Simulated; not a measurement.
## Molecular dynamics of Li7Zr4O12

input.yaml

```yaml
crystal:
  lattice:
    - [0.683291, 4.559499, 5.050537]
    - [0.683291, -4.559499, 5.050537]
    - [5.402773, 0.0, 0.0]
  atoms:
    - { symbol: Li, position: [0.82638389, 0.35143761, 0.29272402] }
    - { symbol: Li, position: [0.61683621, 0.16673282, 0.1347288] }
    - { symbol: Li, position: [0.17497391, 0.055214, 0.38161754] }
    - { symbol: Li, position: [0.25878492, 0.42873076, 0.20137234] }
    - { symbol: Zr, position: [0.51409077, 0.72458893, 0.34103744] }
    - { symbol: Zr, position: [0.96050149, 0.76963824, 0.11555787] }
    - { symbol: O, position: [0.21110359, 0.76245816, 0.30634979] }
    - { symbol: O, position: [0.53074525, 0.43287121, 0.22209388] }
    - { symbol: O, position: [0.19462829, 0.29412881, 0.53189777] }
    - { symbol: O, position: [0.93083509, 0.07050963, 0.19773001] }
    - { symbol: O, position: [0.33350172, 0.21454889, 0.97758361] }
    - { symbol: O, position: [0.00226622, 0.4810831, 0.00672484] }
    - { symbol: Li, position: [0.12563626, 0.63438932, 0.64562972] }
    - { symbol: Li, position: [0.66455435, 0.55890862, 0.86018565] }
    - { symbol: Li, position: [0.80406425, 0.95568503, 0.65195446] }
    - { symbol: Zr, position: [0.05445656, 0.21091198, 0.86433905] }
    - { symbol: Zr, position: [0.49507793, 0.28085578, 0.64394284] }
    - { symbol: O, position: [0.76125571, 0.27785278, 0.71392215] }
    - { symbol: O, position: [0.05451307, 0.92173044, 0.77473219] }
    - { symbol: O, position: [0.66884844, 0.80384551, -0.0022352] }
    - { symbol: O, position: [0.41795582, 0.56952642, 0.70693455] }
    - { symbol: O, position: [0.7902323, 0.69974492, 0.47333683] }
    - { symbol: O, position: [0.525073, 0.04308111, 0.4121846] }
basis:
  ecutwfc: 420.0
kpoints:
  mp_grid: { grid: [2, 2, 2] }
hamiltonian:
  xc: pbe
scf:
  occupations: { method: fermi_dirac, width: 0.05 }
  lower_state_search: "off"
md:
  timestep: 1
  n_steps: 80
  ensemble: nvt_langevin
  temperature: 1170.0
  initial_velocities: maxwell_boltzmann
  seed: 888575
  friction: 0.02
```

Run as:

```bash
$ dft run input.yaml --threads 1 --pin off --max-ram 3072MiB --backend cpu --events-out ev --progress --plain --runs-dir out
```

It goes on from the last frame of an earlier run, with new velocities.

Output, in part (one step line in 3):

```
md step     0: t =     0.00 fs  T =  1119.1 K  F+E_penalty+E_count = -25006.59182207 eV  E_kin = 3.327152 eV  (16 SCF iters)
md step     3: t =     3.00 fs  T =  1198.4 K  F+E_penalty+E_count = -25006.49204297 eV  E_kin = 3.562857 eV  (12 SCF iters)
md step     6: t =     6.00 fs  T =  1178.5 K  F+E_penalty+E_count = -25006.28521618 eV  E_kin = 3.503671 eV  (9 SCF iters)
md step     9: t =     9.00 fs  T =  1043.1 K  F+E_penalty+E_count = -25005.88724752 eV  E_kin = 3.101120 eV  (8 SCF iters)
md step    12: t =    12.00 fs  T =   914.5 K  F+E_penalty+E_count = -25005.45171798 eV  E_kin = 2.718714 eV  (10 SCF iters)
md step    15: t =    15.00 fs  T =   849.3 K  F+E_penalty+E_count = -25005.10398279 eV  E_kin = 2.525077 eV  (10 SCF iters)
md step    18: t =    18.00 fs  T =   915.9 K  F+E_penalty+E_count = -25004.92406339 eV  E_kin = 2.723096 eV  (9 SCF iters)
md step    21: t =    21.00 fs  T =   885.2 K  F+E_penalty+E_count = -25005.01265325 eV  E_kin = 2.631728 eV  (9 SCF iters)
md step    24: t =    24.00 fs  T =  1194.5 K  F+E_penalty+E_count = -25005.42709764 eV  E_kin = 3.551243 eV  (9 SCF iters)
md step    27: t =    27.00 fs  T =  1319.3 K  F+E_penalty+E_count = -25005.90689943 eV  E_kin = 3.922119 eV  (9 SCF iters)
md step    30: t =    30.00 fs  T =  1424.5 K  F+E_penalty+E_count = -25006.17826282 eV  E_kin = 4.235056 eV  (13 SCF iters)
md step    33: t =    33.00 fs  T =  1478.1 K  F+E_penalty+E_count = -25006.17692204 eV  E_kin = 4.394469 eV  (9 SCF iters)
md step    36: t =    36.00 fs  T =  1472.3 K  F+E_penalty+E_count = -25006.01210029 eV  E_kin = 4.377206 eV  (9 SCF iters)
md step    39: t =    39.00 fs  T =  1325.0 K  F+E_penalty+E_count = -25005.69470365 eV  E_kin = 3.939148 eV  (9 SCF iters)
md step    42: t =    42.00 fs  T =  1216.5 K  F+E_penalty+E_count = -25005.41307732 eV  E_kin = 3.616556 eV  (10 SCF iters)
md step    45: t =    45.00 fs  T =  1079.9 K  F+E_penalty+E_count = -25005.24717909 eV  E_kin = 3.210509 eV  (9 SCF iters)
md step    48: t =    48.00 fs  T =  1021.9 K  F+E_penalty+E_count = -25005.27366843 eV  E_kin = 3.037960 eV  (9 SCF iters)
md step    51: t =    51.00 fs  T =   883.7 K  F+E_penalty+E_count = -25005.30539870 eV  E_kin = 2.627251 eV  (9 SCF iters)
md step    54: t =    54.00 fs  T =  1062.0 K  F+E_penalty+E_count = -25005.31970967 eV  E_kin = 3.157377 eV  (9 SCF iters)
md step    57: t =    57.00 fs  T =  1115.3 K  F+E_penalty+E_count = -25005.22311229 eV  E_kin = 3.315732 eV  (9 SCF iters)
md step    60: t =    60.00 fs  T =  1166.2 K  F+E_penalty+E_count = -25005.12371948 eV  E_kin = 3.466988 eV  (13 SCF iters)
md step    63: t =    63.00 fs  T =  1140.6 K  F+E_penalty+E_count = -25005.11903498 eV  E_kin = 3.390871 eV  (9 SCF iters)
md step    66: t =    66.00 fs  T =  1094.5 K  F+E_penalty+E_count = -25005.20362858 eV  E_kin = 3.254066 eV  (9 SCF iters)
md step    69: t =    69.00 fs  T =   995.3 K  F+E_penalty+E_count = -25005.31133084 eV  E_kin = 2.958921 eV  (9 SCF iters)
md step    72: t =    72.00 fs  T =   953.1 K  F+E_penalty+E_count = -25005.37080104 eV  E_kin = 2.833661 eV  (8 SCF iters)
md step    75: t =    75.00 fs  T =   921.6 K  F+E_penalty+E_count = -25005.39474413 eV  E_kin = 2.739949 eV  (8 SCF iters)
md step    78: t =    78.00 fs  T =  1139.6 K  F+E_penalty+E_count = -25005.47927458 eV  E_kin = 3.388023 eV  (8 SCF iters)
md step    80: t =    80.00 fs  T =  1196.6 K  F+E_penalty+E_count = -25005.53024401 eV  E_kin = 3.557599 eV  (13 SCF iters)
```

All steps were run. A run of 0.08 ps of so small a system gives no equilibrium averages. Limits of this set-up: coarse k mesh, odd electron count without spin.

Mean squared displacements from the first frame to the last, about the centre of mass: Li 0.43 Å², Zr 0.05 Å², O 0.10 Å².

Last frame:

```xyz
23
Lattice="0.6833 4.5595 5.0505 0.6833 -4.5595 5.0505 5.4028 0.0000 0.0000" Properties=species:S:1:pos:R:3
Li 2.967 2.577 6.664
Li 0.832 2.221 3.931
Li 2.607 0.829 1.165
Li 0.848 -0.694 4.000
Zr 2.773 -0.927 6.130
Zr 1.737 0.844 8.746
O 2.279 -2.370 4.784
O 2.039 0.402 4.955
O 3.216 -0.500 2.640
O 1.834 3.993 5.083
O 5.706 0.861 2.824
O 0.119 -2.150 2.472
Li 3.717 -2.166 3.713
Li 5.380 1.097 6.697
Li 4.177 -0.342 9.174
Zr 4.950 -0.426 1.494
Zr 3.781 0.961 4.051
O 4.584 2.600 5.179
O 4.733 -3.736 5.063
O 1.216 -0.708 7.433
O 4.693 -0.598 4.958
O 3.453 0.916 7.548
O 3.044 2.067 2.408
```

Run time: 9.5 min on 1 thread of AMD EPYC 7R13 Processor (Zen 3), with other jobs on the host, peak memory 0.82 GiB.
